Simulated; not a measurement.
# YP2Pd2 (I4/mmm): relaxation of cell and ions, by script

A script is to give a relaxation of cell and ions; the system is YP2Pd2 (I4/mmm).

All numbers are computed with the Python package of the program. Level of theory: DFT LDA, plane waves, PAW.

### Step 1. The structure

Symmetry: I4/mmm, No. 139, tetragonal system. The conventional cell has a = 4.085 Å, b = 4.085 Å, c = 9.857 Å, α = 90.00°, β = 90.00°, γ = 90.00°. Y (site symmetry 4/mmm) has 8 P at 3.09 Å and 8 Pd at 3.20 Å as nearest neighbours. Around P (site symmetry 4mm) lie 1 P at 2.18 Å and 4 Pd at 2.46 Å and 4 Y at 3.09 Å. Pd (site symmetry -4m2) is surrounded by 4 P at 2.46 Å.

The script holds or builds the structure itself.

### Step 2. The code

The input, vcrelax_yp2pd2.py:

```python
"""Cell relaxation of YP2Pd2."""

from pathlib import Path

import dft as az
from ase import Atoms
from ase.io import write
import numpy as np

def edges_and_angles(cell):
    cell = np.asarray(cell)
    a, b, c = np.linalg.norm(cell, axis=1)
    cosines = cell[1] @ cell[2] / (b * c), cell[0] @ cell[2] / (a * c), cell[0] @ cell[1] / (a * b)
    return (a, b, c, *np.degrees(np.arccos(cosines)))

crystal = (
    az.Lattice.of((-2.04274, 2.04274, 4.92853), (2.04274, -2.04274, 4.92853), (2.04274, 2.04274, -4.92853))
    .atom("Y", (0.0, 0.0, 0.0))
    .atom("P", (0.38944, 0.38944, 0.0))
    .atom("P", (0.61056, 0.61056, 0.0))
    .atom("Pd", (0.75, 0.25, 0.5))
    .atom("Pd", (0.25, 0.75, 0.5))
)

# every cell quantity that the symmetry leaves free
setup = crystal.calculation()
setup = setup.occupations("Marzari-Vanderbilt", width=50 * az.meV)
setup = setup.basis(510)
setup = setup.functional(az.Functional.LDA)
setup = setup.kpoints(spacing=0.27)
setup = setup.relax(force_tolerance=0.05, cell=True, stress_tolerance=0.01)
setup = setup.density_of_states(energy_step=0.05, method="smearing", broadening_width=0.1, projected=True).density()
setup = setup.potential()
setup = setup.electron_localization_function()
setup = setup.output_files(volumetric_format="npy")
steps = []


def follow(event):
    if event["event"] != "relax_step":
        return
    row = event["data"]
    steps.append(row)
    print(f"step {row['step']:3d}  E = {row['lagrangian_ev']:.5f} eV  largest force component = {row['allowed_force_max_ev_ang']:.4f} eV/A  P = {row['pressure_gpa']:.3f} GPa")


result = setup.session().plan(threads=1).execute(on_event=follow)
summary = result.report

first, last = steps[0], steps[-1]
symbols = [site.symbol for site in result.lattice.sites]
print(f"energy gained {first['lagrangian_ev'] - last['lagrangian_ev']:.4f} eV in {len(steps) - 1} steps")
for label, vectors in (("before", first["cell_ang"]), ("after", result.lattice.cell_ang)):
    print(label, "a b c (A) {:.4f} {:.4f} {:.4f}  angles {:.2f} {:.2f} {:.2f}".format(*edges_and_angles(vectors)), f" V = {abs(np.linalg.det(vectors)):.3f} A^3")
print("final stress xx yy zz (GPa, compression positive):", np.round(np.diag(summary["stress_gpa"]), 3) + 0.0)

print("relaxed fractional positions")
for site in result.lattice.sites:
    print(f"  {site.symbol:2s}", " ".join(f"{v % 1:8.5f}" for v in np.round(site.position_frac, 5)))

relaxed = Atoms(symbols, positions=[site.position_ang for site in result.lattice.sites], cell=result.lattice.cell_ang, pbc=True)
write("relaxed.vasp", relaxed, format="vasp")

n_atoms = len(summary["lattice"]["sites"])
print("F =", round(summary["free_energy_ev"], 4), "eV for", n_atoms, "atoms")
print("E(sigma -> 0) =", round(summary["energy_sigma0_ev"], 4), "eV, TS =", round(summary["entropy_ts_ev"], 5), "eV")
print("closed by", summary["closed_by"], "after", summary["n_iterations"], "iterations")

# d-band centre and width over a window about the Fermi level
dos = result.density_of_states()
energy = np.asarray(dos.energies_ev) - dos.fermi_ev
window = (energy > -10) & (energy < 4)
for index, site in enumerate(result.projected_density_of_states().sites):
    for shell in site.shells:
        if shell.l == 2:
            g = sum(np.sum(part.g_bin_mean_per_ev, axis=0) for part in shell.curves)[window]
            if g.sum() > 1e-6:
                centre = (g * energy[window]).sum() / g.sum()
                width = np.sqrt((g * (energy[window] - centre) ** 2).sum() / g.sum())
                print(f"site {index} {site.species} {shell.label}: centre {centre:.3f} eV, rms width {width:.3f} eV")

folder = Path(result.write_results("fields"))
print("densities in e/A^3, potentials in eV, ELF without unit")
for name in sorted(p.name for p in folder.glob("*.npy")):
    field = np.load(folder / name)
    print(f"{name:16s} {str(field.shape):16s} min {field.min():10.4f}  mean {field.mean():10.4f}  max {field.max():10.4f}")
```

### Step 3. What the engine is handed

The engine receives this input:

```yaml
crystal:
  lattice:
    - [-2.04274, 2.04274, 4.92853]
    - [2.04274, -2.04274, 4.92853]
    - [2.04274, 2.04274, -4.92853]
  atoms:
    - { symbol: "Y", position: [0.0, 0.0, 0.0] }
    - { symbol: P, position: [0.38944, 0.38944, 0.0] }
    - { symbol: P, position: [0.61056, 0.61056, 0.0] }
    - { symbol: Pd, position: [0.75, 0.25, 0.5] }
    - { symbol: Pd, position: [0.25, 0.75, 0.5] }
basis:
  ecutwfc: 510.0
kpoints:
  mp_grid:
    kspacing: 0.27
hamiltonian:
  xc: lda
scf:
  occupations:
    method: cold
    width: 0.05
relax:
  f_tol: 0.05
  cell:
    stress_tol: 0.01
output:
  write_density: true
  write_potential: true
  volumetric_format: npy
  elf: true
  dos:
    de: 0.05
    method:
      smearing:
        sigma: 0.1
    projected: true
```

### Step 4. Launch

Command:

```
$ python vcrelax_yp2pd2.py
```

**Question.** What results will this script give? Wanted: free energy; moves of the relaxation; energy gained; last largest force component; relaxed conventional cell; space group at the end; highest ELF outside the cores.

The runs gave:

| quantity | value |
| --- | --- |
| free energy | -18891.9376 eV (-3778.3875 eV/atom) |
| moves of the relaxation | 5 |
| energy gained (ahead of the last change of basis) | 19.2 meV/atom |
| last largest force component | 0.0001 eV/Å |
| relaxed conventional cell | a = 4.019 Å, b = 4.019 Å, c = 9.710 Å, α = 90.00°, β = 90.00°, γ = 90.00° |
| space group at the end | I4/mmm |
| highest ELF outside the cores | 0.81, on the P–Pd line |

What this shows: Against the measured lattice constant a of YP2Pd2, 4.05 Å (300 K; powder; “Magnetization and transport properties of single crystalline RPd2P2 (R=Y, La-Nd, Sm-Ho, Yb)”, 2016, arxiv:1601.03025), the calculated 4.019 Å is off by -0.8 %. Against the measured lattice constant c of YP2Pd2, 9.84 Å (300 K; powder; “Magnetization and transport properties of single crystalline RPd2P2 (R=Y, La-Nd, Sm-Ho, Yb)”, 2016, arxiv:1601.03025), the calculated 9.710 Å is off by -1.3 %. That is the cell relaxed with LDA, without thermal expansion or zero-point motion. Over 5 moves the cell shrank by 4.7 % in volume, and the space group stayed I4/mmm. Caveats:
- Under cold or Methfessel-Paxton smearing the entropy term is a generalised one and can be negative.
- Projections exist only for the shells that the potentials hold, some of them semicore, and samples at single energies can miss narrow peaks.
- Energies along a relaxation are free energies. Rows at an unchanged volume are solved on a plane-wave basis chosen afresh for that cell, so the energy jumps there and such rows are no steps of the walk.
- Edges and angles that the script prints are those of the cell as typed, here a primitive one.
- Densities and potentials on the grid are those of the valence electrons, and inside the cores they hang on the potentials used.
- The structure comes from a database of computed cells and needn't be a stable or known phase.
- The computed bands are complete only to about 3.1 eV above the Fermi level; beyond that the density of states is undercounted.
- A band centre counts only the states inside the window taken.

**Sources of the measured values.**

“Magnetization and transport properties of single crystalline RPd2P2 (R=Y, La-Nd, Sm-Ho, Yb)”, 2016, arxiv:1601.03025 reports, for a powder of YP2Pd2 at 300 K: lattice constant a 4.05 ± 0.008 Å; lattice constant c 9.84 ± 0.02 Å.

Of two timed runs behind this (inputs of 5 atoms), the shorter took 1.8 min of wall time and the longer 1.9 min, on one thread of Arm Neoverse V1. The hosts were shared with other jobs. The program was a development build.
